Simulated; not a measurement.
# BH7OSi3: a spread of methods and bases

How do the results and run time of BH7OSi3 respond when the settings are drawn wide?

Program: an electronic-structure code, Gaussian basis. Level of theory: the settings change from run to run. These are calculated values, not measurements.

### Step 1. The relaxed structure

The geometry comes from an earlier relaxation with PBE0-D4 in a triple-zeta def2 set; it is a stationary point, not always the lowest conformer.

SMILES `O[Si@H]1B[Si@@H]1[SiH3]`, 12 atoms, charge 0, spin multiplicity 1.

Atoms are counted from 1 here; the program's logs count them from 0.

Bond lengths: O1–Si2 1.634 Å, O1–H6 0.959 Å, Si2–B3 1.863 Å, Si2–Si4 2.821 Å, Si2–H7 1.486 Å, B3–Si4 1.875 Å, B3–H8 1.190 Å, Si4–Si5 2.337 Å, Si4–H9 1.495 Å, Si5–H10 1.485 Å, Si5–H11 1.489 Å, Si5–H12 1.489 Å. Angles: Si2–O1–H6 118.1°, O1–Si2–B3 127.0°, O1–Si2–Si4 153.3°, O1–Si2–H7 108.1°, B3–Si2–Si4 41.2°, B3–Si2–H7 124.8°, Si4–Si2–H7 87.6°, Si2–B3–Si4 98.0°, Si2–B3–H8 128.4°, Si4–B3–H8 125.6°, Si2–Si4–B3 40.9°, Si2–Si4–Si5 93.3°, Si2–Si4–H9 151.9°, B3–Si4–Si5 130.2°, B3–Si4–H9 121.9°, Si5–Si4–H9 107.9°, Si4–Si5–H10 112.7°, Si4–Si5–H11 107.7° and more.

### Step 2. B97/x2c-TZVPPall

This run has high accuracy.

in.yaml

```yaml
crystal:
  periodic: [false, false, false]
  atoms:
    - {symbol: O, position_ang: [-0.099155, 1.163122, 3.017211]}
    - {symbol: Si, position_ang: [0.068363, 0.273275, 1.656598]}
    - {symbol: B, position_ang: [-0.971374, -1.181422, 1.132145]}
    - {symbol: Si, position_ang: [-0.893685, -0.902994, -0.720182]}
    - {symbol: Si, position_ang: [0.788883, 0.049596, -2.033672]}
    - {symbol: H, position_ang: [0.439043, 1.951954, 3.109726]}
    - {symbol: H, position_ang: [1.160677, 0.870637, 0.845233]}
    - {symbol: H, position_ang: [-1.869394, -1.696511, 1.718222]}
    - {symbol: H, position_ang: [-2.004077, -1.319899, -1.629452]}
    - {symbol: H, position_ang: [2.089632, 0.136066, -1.323376]}
    - {symbol: H, position_ang: [0.964062, -0.808836, -3.237897]}
    - {symbol: H, position_ang: [0.403924, 1.409911, -2.500554]}
basis:
  gaussian: {orbitals: x2c-TZVPPall}
hamiltonian: {xc: {name: B97}}
accuracy: high
output: {forces: true}
```

Launch:

```console
$ dft run in.yaml --threads 4 --pin off --events-out ev --progress --plain --max-ram 10444MiB
```

Standard output (excerpt; [...] marks lines left out):

```text
Functional definition: B97
  name "B97"
  cite "Becke, J. Chem. Phys. 107, 8554 (1997) doi:10.1063/1.475007"
[...]
      + integral(e_c_pw_opposite_spin*poly(b97_u_opposite, cos0, cos1, cos2))
4978 factors; integrals over basis functions are off by at most 8.2e-8 eV
[...]
mean field -26518.60058076 eV, -974.5405963899 hartree, gradient 2.9e-8 eV, S^2 0.000000; 0 other end points of the search recorded, 0 dependent functions left out
[...]
reference -26518.60058371 eV, -974.5405964983 hartree; 31, 31 occupied and 255, 255 virtual orbitals, 4978 factors
Total energy: -26518.60058371 eV, -974.5405964983 hartree
Relativity: scalar
Atom 0 at    -0.099155     1.163122     3.017211 Å, force    -0.017064     0.144333     0.216070 eV/Å
Atom 1 at     0.068363     0.273275     1.656598 Å, force     0.107780    -0.026812    -0.162842 eV/Å
Atom 2 at    -0.971374    -1.181422     1.132145 Å, force    -0.116750    -0.111451     0.084481 eV/Å
Atom 3 at    -0.893685    -0.902994    -0.720182 Å, force    -0.094618    -0.034378    -0.071517 eV/Å
Atom 4 at     0.788883     0.049596    -2.033672 Å, force     0.093164     0.033855    -0.111950 eV/Å
Atom 5 at     0.439043     1.951954     3.109726 Å, force    -0.006622    -0.001742     0.011430 eV/Å
Atom 6 at     1.160677     0.870637     0.845233 Å, force    -0.030815    -0.019173     0.043098 eV/Å
Atom 7 at    -1.869394    -1.696511     1.718222 Å, force     0.039509     0.011042    -0.010325 eV/Å
Atom 8 at    -2.004077    -1.319899    -1.629452 Å, force     0.024658     0.003000     0.024851 eV/Å
Atom 9 at     2.089632     0.136066    -1.323376 Å, force    -0.021733     0.000321    -0.036213 eV/Å
Atom 10 at     0.964062    -0.808836    -3.237897 Å, force     0.005930     0.023052     0.013770 eV/Å
Atom 11 at     0.403924     1.409911    -2.500554 Å, force     0.016560    -0.022046    -0.000852 eV/Å
Dipole moment:     0.338898     0.451400     0.042775 e Å
```

Wall time 19 s (4 threads, shared host); peak memory 2.6 GiB.

Largest force 0.260 eV/Å, dipole 2.72 D.

### Step 3. PBE/aug-cc-pVTZ

Options: charge -1, multiplicity 2, D3(BJ) dispersion.

Changes to in.yaml since step 2:

```diff
@@ -16,5 +16,6 @@
 basis:
-  gaussian: {orbitals: x2c-TZVPPall}
-hamiltonian: {xc: {name: B97}}
-accuracy: high
+  gaussian: {orbitals: aug-cc-pVTZ}
+total_charge: -1
+magnetization: {spin_polarized: true, initial_magnetization: 1}
+hamiltonian: {xc: {name: PBE}, dispersion: d3bj}
 output: {forces: true}
```

Launched as before.

Standard output (excerpt; [...] marks lines left out):

```text
Functional definition: PBE
  name "PBE"
  cite "Perdew, Burke & Ernzerhof, Phys. Rev. Lett. 77, 3865 (1996) doi:10.1103/PhysRevLett.77.3865"
  parent pbe
[...]
1904 factors; their error is unknown
[...]
mean field -26456.44777984 eV, -972.2565230848 hartree, gradient 1.2e-5 eV, S^2 0.756673; 8 other end points of the search recorded, 0 dependent functions left out
[...]
reference -26456.44787557 eV, -972.2565266029 hartree; 32, 31 occupied and 371, 372 virtual orbitals, 1904 factors
Total energy: -26456.77010265 eV, -972.2683682297 hartree
Atom 0 at    -0.099155     1.163122     3.017211 Å, force    -0.347360     0.392950     1.698065 eV/Å
Atom 1 at     0.068363     0.273275     1.656598 Å, force    -0.318957    -0.792498    -0.925686 eV/Å
Atom 2 at    -0.971374    -1.181422     1.132145 Å, force     0.187151     0.333815     0.702220 eV/Å
Atom 3 at    -0.893685    -0.902994    -0.720182 Å, force     0.365467    -0.438515    -1.219003 eV/Å
Atom 4 at     0.788883     0.049596    -2.033672 Å, force    -0.829211    -0.524709     0.595686 eV/Å
Atom 5 at     0.439043     1.951954     3.109726 Å, force     0.438850     0.535593     0.056199 eV/Å
Atom 6 at     1.160677     0.870637     0.845233 Å, force     0.238592     0.186017    -0.152625 eV/Å
Atom 7 at    -1.869394    -1.696511     1.718222 Å, force    -0.170131    -0.148161     0.119514 eV/Å
Atom 8 at    -2.004077    -1.319899    -1.629452 Å, force    -0.219138    -0.049913    -0.247945 eV/Å
Atom 9 at     2.089632     0.136066    -1.323376 Å, force     0.329169     0.074805     0.022699 eV/Å
Atom 10 at     0.964062    -0.808836    -3.237897 Å, force     0.158007    -0.012234    -0.407613 eV/Å
Atom 11 at     0.403924     1.409911    -2.500554 Å, force     0.167560     0.442850    -0.241509 eV/Å
Dipole moment:     0.345549     0.258461    -0.213705 e Å
```

Run time: 12 s. Hardware: 4 threads, shared host; peak memory 1.4 GiB.

Largest force 1.777 eV/Å, ⟨S²⟩ 0.757.

### Step 4. PBE/cc-pVTZ

Options: a grid of angular degree 11.

Changes to in.yaml since step 3:

```diff
@@ -16,6 +16,3 @@
 basis:
-  gaussian: {orbitals: aug-cc-pVTZ}
-total_charge: -1
-magnetization: {spin_polarized: true, initial_magnetization: 1}
-hamiltonian: {xc: {name: PBE}, dispersion: d3bj}
-output: {forces: true}
+  gaussian: {orbitals: cc-pVTZ, final_grid: {core_spheres: 5, valence_spheres: 4, degree: 11}}
+hamiltonian: {xc: {name: PBE}}
```

The command is unchanged.

Standard output:

```text
Functional definition: PBE
  name "PBE"
  cite "Perdew, Burke & Ernzerhof, Phys. Rev. Lett. 77, 3865 (1996) doi:10.1103/PhysRevLett.77.3865"
  parent pbe
  parameter kappa = 0.804
  parameter beta = 0.06672455060314922
  exchange = pbe_x(kappa = kappa, mu = beta*pi^2/3)
  correlation = pbe_c(beta = beta)
1624 factors; their error is unknown
mean field evaluation 1: about -26441.7909 eV, gradient 7.7e1 eV
mean field evaluation 2: about -26378.2350 eV, gradient 1.7e2 eV
mean field evaluation 4: about -26453.5592 eV, gradient 2.5e1 eV
mean field evaluation 8: about -26455.7797 eV, gradient 5.6e-1 eV
mean field evaluation 16: about -26455.7384 eV, gradient 1.9e-3 eV
mean field -26455.73842227 eV, -972.2304546747 hartree, gradient 4.0e-5 eV, S^2 0.000000; 0 other end points of the search recorded, 0 dependent functions left out
reference -26455.73847296 eV, -972.2304565377 hartree; 31, 31 occupied and 229, 229 virtual orbitals, 1624 factors
Total energy: -26455.73847296 eV, -972.2304565377 hartree
```

Run time: 0.85 s. Hardware: 4 threads, shared host; peak memory 0.36 GiB.

### Step 5. wB97M-V/def2-TZVPP

This run has relativity set to none.

Changes to in.yaml since step 4:

```diff
@@ -16,3 +16,3 @@
 basis:
-  gaussian: {orbitals: cc-pVTZ, final_grid: {core_spheres: 5, valence_spheres: 4, degree: 11}}
-hamiltonian: {xc: {name: PBE}}
+  gaussian: {orbitals: def2-TZVPP}
+hamiltonian: {xc: {name: wB97M-V}, pseudopotentials: {relativity: none}}
```

Launched as before.

Standard output (excerpt; [...] marks lines left out):

```text
Functional definition: wB97M-V
  name "wB97M-V"
  cite "Mardirossian & Head-Gordon, J. Chem. Phys. 144, 214110 (2016) doi:10.1063/1.4952647"
  cite "Becke, J. Chem. Phys. 107, 8554 (1997) doi:10.1063/1.475007"
  cite "Vydrov & Van Voorhis, J. Chem. Phys. 133, 244103 (2010) doi:10.1063/1.3521275"
  # Of w^i u^j: cxij and so on, Table III.
[...]
  gx(w, u) = 1 - cx + cx01*u + cx10*w
  gss(w, u) = css00 + css04*u^4 + css10*w + css20*w^2 + css43*w^4*u^3
  gos(w, u) = cos00 + cos10*w + (cos20 + cos21*u)*w^2 + (cos60 + cos61*u)*w^6
[...]
      + integral(e_c_pw_mod_opposite_spin*gos(b97_w_opposite, b97_u_opposite)) + vv10(b, c)
1606 factors; their error is unknown
376 factors; integrals over basis functions are off by at most 1.2e-5 eV
[...]
mean field -26468.24629191 eV, -972.6901104059 hartree, gradient 4.0e-5 eV, S^2 0.000000; 0 other end points of the search recorded, 0 dependent functions left out
reference -26468.24635647 eV, -972.6901127786 hartree; 31, 31 occupied and 255, 255 virtual orbitals, 1606 factors
Total energy: -26468.24635647 eV, -972.6901127786 hartree
```

Run time: 4.5 s. Hardware: 4 threads, shared host; peak memory 0.88 GiB.

### Step 6. LC-wPBE/x2c-TZVPPall

This run has charge +1, multiplicity 2.

Changes to in.yaml since step 5:

```diff
@@ -16,3 +16,6 @@
 basis:
-  gaussian: {orbitals: def2-TZVPP}
-hamiltonian: {xc: {name: wB97M-V}, pseudopotentials: {relativity: none}}
+  gaussian: {orbitals: x2c-TZVPPall}
+total_charge: 1
+magnetization: {spin_polarized: true, initial_magnetization: 1}
+hamiltonian: {xc: {name: LC-wPBE}}
+output: {forces: true}
```

Launched as before.

Standard output (excerpt; [...] marks lines left out):

```text
Functional definition: LC-wPBE
  name "LC-wPBE"
  cite "Vydrov & Scuseria, J. Chem. Phys. 125, 234109 (2006) doi:10.1063/1.2409292"
  cite "Heyd & Scuseria, J. Chem. Phys. 120, 7274 (2004) doi:10.1063/1.1668634"
  cite "Ernzerhof & Perdew, J. Chem. Phys. 109, 3313 (1998) doi:10.1063/1.476928"
  cite "Perdew, Burke & Ernzerhof, Phys. Rev. Lett. 77, 3865 (1996) doi:10.1103/PhysRevLett.77.3865"
  parent pbe
[...]
1640 factors; their error is unknown
560 factors; integrals over basis functions are off by at most 2.9e-5 eV
[...]
mean field -26505.43742806 eV, -974.0568594505 hartree, gradient 7.2e-5 eV, S^2 0.756411; 0 other end points of the search recorded, 0 dependent functions left out
[...]
reference -26505.43742807 eV, -974.0568594509 hartree; 31, 30 occupied and 255, 256 virtual orbitals, 1640 factors
Total energy: -26505.43742807 eV, -974.0568594509 hartree
Relativity: scalar
[...]
Atom 2 at    -0.971374    -1.181422     1.132145 Å, force    -0.814334    -0.332408     0.492136 eV/Å
Atom 3 at    -0.893685    -0.902994    -0.720182 Å, force    -0.371352    -0.413171    -1.729935 eV/Å
Atom 4 at     0.788883     0.049596    -2.033672 Å, force     0.773201     0.266947    -0.639711 eV/Å
Atom 5 at     0.439043     1.951954     3.109726 Å, force     0.067791     0.174494     0.162991 eV/Å
Atom 6 at     1.160677     0.870637     0.845233 Å, force    -0.215200    -0.197282     0.026682 eV/Å
Atom 7 at    -1.869394    -1.696511     1.718222 Å, force     0.290350    -0.092613    -0.028227 eV/Å
Atom 8 at    -2.004077    -1.319899    -1.629452 Å, force     0.104249     0.100142     0.322042 eV/Å
Atom 9 at     2.089632     0.136066    -1.323376 Å, force    -0.235258    -0.078088     0.096206 eV/Å
Atom 10 at     0.964062    -0.808836    -3.237897 Å, force    -0.224039    -0.040851     0.287117 eV/Å
Atom 11 at     0.403924     1.409911    -2.500554 Å, force    -0.202241    -0.186511     0.266378 eV/Å
Dipole moment:     0.104832     0.116781     0.046036 e Å
```

Run time: 4.1 s. Hardware: 4 threads, shared host; peak memory 0.82 GiB.

Largest force 2.818 eV/Å, ⟨S²⟩ 0.756.

[end of part 1 of 2]
